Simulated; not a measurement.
# CdH₅NOSi: a spread of methods and bases

Aim: run CdH₅NOSi under a spread of inputs, and see what each costs and gives.

Method: the settings change from run to run; program: unnamed code, Gaussian basis.

## 1. The relaxed structure

The geometry comes from an earlier relaxation with PBE0-D4 in a triple-zeta def2 set; it is a stationary point, not always the lowest conformer. Cd takes a core potential in def2 sets; no spin-orbit term is included.

9 atoms, charge 0, spin multiplicity 1.

Atoms are counted from 1 here; the program's logs count them from 0.

Bond lengths: N1–Cd2 1.998 Å, N1–H5 1.014 Å, N1–H6 1.014 Å, Cd2–O3 1.960 Å, O3–Si4 1.620 Å, Si4–H7 1.495 Å, Si4–H8 1.489 Å, Si4–H9 1.495 Å. Angles: Cd2–N1–H5 111.4°, Cd2–N1–H6 111.4°, H5–N1–H6 106.3°, N1–Cd2–O3 177.7°, Cd2–O3–Si4 136.2°, O3–Si4–H7 112.2°, O3–Si4–H8 109.6°, O3–Si4–H9 112.2°, H7–Si4–H8 108.0°, H7–Si4–H9 106.7°, H8–Si4–H9 108.0°.

## 2. PBE/def2-SVPD

File in.yaml:

```yaml
crystal:
  periodic: [false, false, false]
  atoms:
    - {symbol: N, position_ang: [-0.651688, 2.678354, -1.236303]}
    - {symbol: Cd, position_ang: [0.132331, 0.965925, -0.569833]}
    - {symbol: O, position_ang: [0.832609, -0.729088, 0.121369]}
    - {symbol: Si, position_ang: [0.252025, -1.967732, 0.989721]}
    - {symbol: H, position_ang: [-0.132135, 3.480404, -0.897100]}
    - {symbol: H, position_ang: [-0.623829, 2.729340, -2.248684]}
    - {symbol: H, position_ang: [-0.878236, -2.660532, 0.298893]}
    - {symbol: H, position_ang: [1.332643, -2.966149, 1.218805]}
    - {symbol: H, position_ang: [-0.263720, -1.530511, 2.323123]}
basis:
  gaussian: {orbitals: def2-SVPD}
hamiltonian: {xc: {name: PBE}}
```

The run is started by

```sh
dft run in.yaml --threads 4 --pin off --events-out ev --progress --plain --max-ram 10444MiB
```

Log:

```text
Functional definition: PBE
  name "PBE"
  cite "Perdew, Burke & Ernzerhof, Phys. Rev. Lett. 77, 3865 (1996) doi:10.1103/PhysRevLett.77.3865"
  parent pbe
  parameter kappa = 0.804
  parameter beta = 0.06672455060314922
  exchange = pbe_x(kappa = kappa, mu = beta*pi^2/3)
  correlation = pbe_c(beta = beta)
1220 factors; their error is unknown
mean field evaluation 1: about -16029.8581 eV, gradient 9.5e1 eV
mean field evaluation 2: about -15888.0981 eV, gradient 2.2e2 eV
mean field evaluation 4: about -16043.5832 eV, gradient 4.7e1 eV
mean field evaluation 8: about -16048.0180 eV, gradient 1.5e-1 eV
mean field evaluation 16: about -16047.9841 eV, gradient 1.8e-4 eV
mean field -16047.98408985 eV, -589.7525375878 hartree, gradient 4.1e-5 eV, S^2 0.000000; 0 other end points of the search recorded, 0 dependent functions left out
reference -16047.98413858 eV, -589.7525393786 hartree; 27, 27 occupied and 114, 114 virtual orbitals, 1220 factors
Total energy: -16047.98413858 eV, -589.7525393786 hartree
```

Run time: 1.2 s. Hardware: 4 threads of Intel Xeon Platinum 8259CL at 2.50GHz, shared host.

## 3. r2SCANh/ANO-RCC-VTZP

Options: charge +1, multiplicity 2, restricted open-shell orbitals, a grid of angular degree 47, D4 dispersion.

in.yaml: that of step 2 with these lines changed.

```diff
@@ -13,3 +13,6 @@
 basis:
-  gaussian: {orbitals: def2-SVPD}
-hamiltonian: {xc: {name: PBE}}
+  gaussian: {orbitals: ANO-RCC-VTZP, final_grid: {core_spheres: 20, valence_spheres: 16, degree: 47}}
+total_charge: 1
+magnetization: {spin_polarized: false, initial_magnetization: 1}
+hamiltonian: {xc: {name: r2SCANh}, dispersion: d4}
+output: {forces: true}
```

Launched as before.

Log:

```text
Functional definition: r2SCANh
  name "r2SCANh"
  cite "Bursch, Neugebauer, Ehlert & Grimme, J. Chem. Phys. 156, 134105 (2022) doi:10.1063/5.0086040"
  cite "Furness, Kaplan, Ning, Perdew & Sun, J. Phys. Chem. Lett. 11, 8208 (2020) doi:10.1021/acs.jpclett.0c02405"
  cite "Furness, Kaplan, Ning, Perdew & Sun, J. Phys. Chem. Lett. 11, 9248 (2020) doi:10.1021/acs.jpclett.0c03077"
  parent r2scan
  parameter a = 0.1
  parameter k0 = 0.174
  parameter k1 = 0.065
  parameter a1 = 4.9479
  exchange = (1 - a)*r2scan_x(k0 = k0, k1 = k1, a1 = a1) + a*exact_x
  correlation = r2scan_c
1731 factors; their error is unknown
mean field evaluation 1: about -163693.5585 eV, gradient 1.2e2 eV
mean field evaluation 2: about -163535.6033 eV, gradient 2.5e2 eV
mean field evaluation 4: about -163711.1812 eV, gradient 7.5e1 eV
mean field evaluation 8: about -163722.2941 eV, gradient 2.0e1 eV
mean field evaluation 16: about -163723.7866 eV, gradient 1.6e0 eV
mean field evaluation 32: about -163723.9744 eV, gradient 3.2e-2 eV
mean field evaluation 64: about -163723.9795 eV, gradient 1.9e-1 eV
mean field evaluation 96: about -163694.0932 eV, gradient 1.2e2 eV
mean field -163723.98239878 eV, -6016.7453770542 hartree, gradient 2.7e-6 eV, S^2 0.750000; 8 other end points of the search recorded, 0 dependent functions left out
the calculation of the forces begins
reference -163723.98241782 eV, -6016.7453777536 hartree; 41, 40 occupied and 191, 192 virtual orbitals, 1731 factors
Total energy: -163724.01970915 eV, -6016.7467481850 hartree
Relativity: scalar
Atom 0 at    -0.651688     2.678354    -1.236303 Å, force     1.173624     0.066879    -0.504110 eV/Å
Atom 1 at     0.132331     0.965925    -0.569833 Å, force     0.000770    -0.972375     0.591068 eV/Å
Atom 2 at     0.832609    -0.729088     0.121369 Å, force    -0.096195     0.928524    -0.060489 eV/Å
Atom 3 at     0.252025    -1.967732     0.989721 Å, force     0.426233    -1.623454    -0.068774 eV/Å
Atom 4 at    -0.132135     3.480404    -0.897100 Å, force    -0.391543     0.433197     0.124504 eV/Å
Atom 5 at    -0.623829     2.729340    -2.248684 Å, force    -0.706774     0.287338    -0.176347 eV/Å
Atom 6 at    -0.878236    -2.660532     0.298893 Å, force    -0.137675     0.242192     0.039039 eV/Å
Atom 7 at     1.332643    -2.966149     1.218805 Å, force    -0.120472     0.287881    -0.010124 eV/Å
Atom 8 at    -0.263720    -1.530511     2.323123 Å, force    -0.147968     0.349819     0.065232 eV/Å
Dipole moment:    -0.191511     0.809608    -0.326251 e Å
```

Run time: 2.4 min. Hardware: 4 threads of Intel Xeon Platinum 8259CL at 2.50GHz, shared host; peak memory 2 GiB.

Largest force 1.680 eV/Å.

## 4. PBE0-DH/x2c-TZVPPall

Options: multiplicity 3, finite nuclei.

in.yaml: that of step 3 with these lines changed.

```diff
@@ -13,6 +13,5 @@
 basis:
-  gaussian: {orbitals: ANO-RCC-VTZP, final_grid: {core_spheres: 20, valence_spheres: 16, degree: 47}}
-total_charge: 1
-magnetization: {spin_polarized: false, initial_magnetization: 1}
-hamiltonian: {xc: {name: r2SCANh}, dispersion: d4}
+  gaussian: {orbitals: x2c-TZVPPall, nuclear_model: gaussian}
+magnetization: {spin_polarized: true, initial_magnetization: 2}
+hamiltonian: {xc: {name: PBE0-DH}}
 output: {forces: true}
```

The command is unchanged.

Log:

```text
Functional definition: PBE0-DH
  name "PBE0-DH"
  cite "Brémond & Adamo, J. Chem. Phys. 135, 024106 (2011) doi:10.1063/1.3604569"
  cite "Perdew, Burke & Ernzerhof, Phys. Rev. Lett. 77, 3865 (1996) doi:10.1103/PhysRevLett.77.3865"
  parameter a = 1/2
  parameter c = 1/8
  exchange = (1 - a)*pbe_x + a*exact_x
  correlation = (1 - c)*pbe_c + c*(mp2_os + mp2_ss)
1577 factors; integrals over basis functions are off by at most 1.1e-3 eV
mean field evaluation 1: about -163697.3793 eV, gradient 4.6e1 eV
mean field evaluation 2: about -163697.5227 eV, gradient 4.6e1 eV
mean field evaluation 4: about -163705.5355 eV, gradient 1.1e1 eV
mean field evaluation 8: about -163706.3875 eV, gradient 9.3e-1 eV
mean field evaluation 16: about -163706.4266 eV, gradient 2.8e-2 eV
mean field evaluation 32: about -163706.4266 eV, gradient 2.1e-5 eV
mean field -163706.42661489 eV, -6016.1002138957 hartree, gradient 9.2e-6 eV, S^2 2.007288; 2 other end points of the search recorded, 0 dependent functions left out
21 core orbitals not correlated, not the lowest: weight in the atoms' cores, before any rotation towards them, 1.000 or more for the frozen orbitals, at most 0.000 for the correlated occupied ones
reference -163706.42664163 eV, -6016.1002148787 hartree; 21, 19 occupied and 211, 213 virtual orbitals, 1577 factors
second order -41.23787399 eV of doubles, -0.00000000 eV of singles
the calculation of the forces begins
Total energy: -163711.58137588 eV, -6016.2896478683 hartree
Relativity: scalar
Atom 0 at    -0.651688     2.678354    -1.236303 Å, force    -0.249373     2.314227    -1.194109 eV/Å
Atom 1 at     0.132331     0.965925    -0.569833 Å, force     1.014305    -2.340706     0.927096 eV/Å
Atom 2 at     0.832609    -0.729088     0.121369 Å, force     0.109970    -1.289484     0.673432 eV/Å
Atom 3 at     0.252025    -1.967732     0.989721 Å, force     0.240266     0.167975    -0.175605 eV/Å
Atom 4 at    -0.132135     3.480404    -0.897100 Å, force    -0.371297     0.837976     0.284827 eV/Å
Atom 5 at    -0.623829     2.729340    -2.248684 Å, force    -0.682353     0.362261    -0.567878 eV/Å
Atom 6 at    -0.878236    -2.660532     0.298893 Å, force     0.052173     0.014169     0.077593 eV/Å
Atom 7 at     1.332643    -2.966149     1.218805 Å, force    -0.122897    -0.002053     0.039874 eV/Å
Atom 8 at    -0.263720    -1.530511     2.323123 Å, force     0.009205    -0.064365    -0.065230 eV/Å
Dipole moment:    -0.491236     1.198280    -0.484611 e Å
```

Wall time 38 s (4 threads of Intel Xeon Platinum 8259CL at 2.50GHz, shared host); peak memory 1.4 GiB.

Largest force 2.714 eV/Å, dipole 6.64 D, ⟨S²⟩ 2.007.

## 5. SPW92/ANO-RCC-VTZP

This run has multiplicity 3, atoms shaken by 0.03 Å, a grid of angular degree 23, relativity set to none.

File in.yaml:

```yaml
crystal:
  periodic: [false, false, false]
  atoms:
    - {symbol: N, position_ang: [-0.700720, 2.692885, -1.265899]}
    - {symbol: Cd, position_ang: [0.112315, 0.967847, -0.577719]}
    - {symbol: O, position_ang: [0.822976, -0.742950, 0.129699]}
    - {symbol: Si, position_ang: [0.254415, -1.917283, 0.987574]}
    - {symbol: H, position_ang: [-0.159001, 3.459978, -0.926596]}
    - {symbol: H, position_ang: [-0.643254, 2.707206, -2.235907]}
    - {symbol: H, position_ang: [-0.875173, -2.678099, 0.283943]}
    - {symbol: H, position_ang: [1.315331, -2.964550, 1.193554]}
    - {symbol: H, position_ang: [-0.242351, -1.544297, 2.319221]}
basis:
  gaussian: {orbitals: ANO-RCC-VTZP, final_grid: {core_spheres: 8, valence_spheres: 7, degree: 23}}
magnetization: {spin_polarized: true, initial_magnetization: 2}
hamiltonian: {xc: {name: SPW92}, pseudopotentials: {relativity: none}}
```

Launched as before.

Log:

```text
Functional definition: SPW92
  name "SPW92"
  cite "Dirac, Proc. Camb. Phil. Soc. 26, 376 (1930) doi:10.1017/S0305004100016108"
  cite "Slater, Phys. Rev. 81, 385 (1951) doi:10.1103/PhysRev.81.385"
  cite "Perdew & Wang, Phys. Rev. B 45, 13244 (1992) doi:10.1103/PhysRevB.45.13244"
  exchange = slater_x
  correlation = pw_c
1682 factors; their error is unknown
mean field evaluation 1: about -156390.2686 eV, gradient 7.6e1 eV
mean field evaluation 2: about -156233.4940 eV, gradient 1.7e2 eV
mean field evaluation 4: about -156395.3879 eV, gradient 5.9e1 eV
mean field evaluation 8: about -156409.0440 eV, gradient 1.9e1 eV
mean field evaluation 16: about -156412.1617 eV, gradient 4.6e-2 eV
mean field evaluation 32: about -156410.8101 eV, gradient 1.1e1 eV
mean field evaluation 64: about -156409.9536 eV, gradient 3.9e0 eV
mean field evaluation 96: about -156412.0361 eV, gradient 1.1e-1 eV
mean field -156412.11497462 eV, -5748.0392053779 hartree, gradient 1.0e-5 eV, S^2 2.002219; 8 other end points of the search recorded, 0 dependent functions left out
reference -156412.11505237 eV, -5748.0392082351 hartree; 42, 40 occupied and 190, 192 virtual orbitals, 1682 factors
WARN: the results are in doubt because the basis set is contracted for relativity, which is off
Total energy: -156412.11505237 eV, -5748.0392082351 hartree
In doubt: the basis set is contracted for relativity, which is off
```

Run time: 19 s. Hardware: 4 threads of Intel Xeon Platinum 8259CL at 2.50GHz, shared host; peak memory 1.2 GiB.

⟨S²⟩ 2.002. The log holds a warning on this run.

(Part 1 of 2 ends here.)
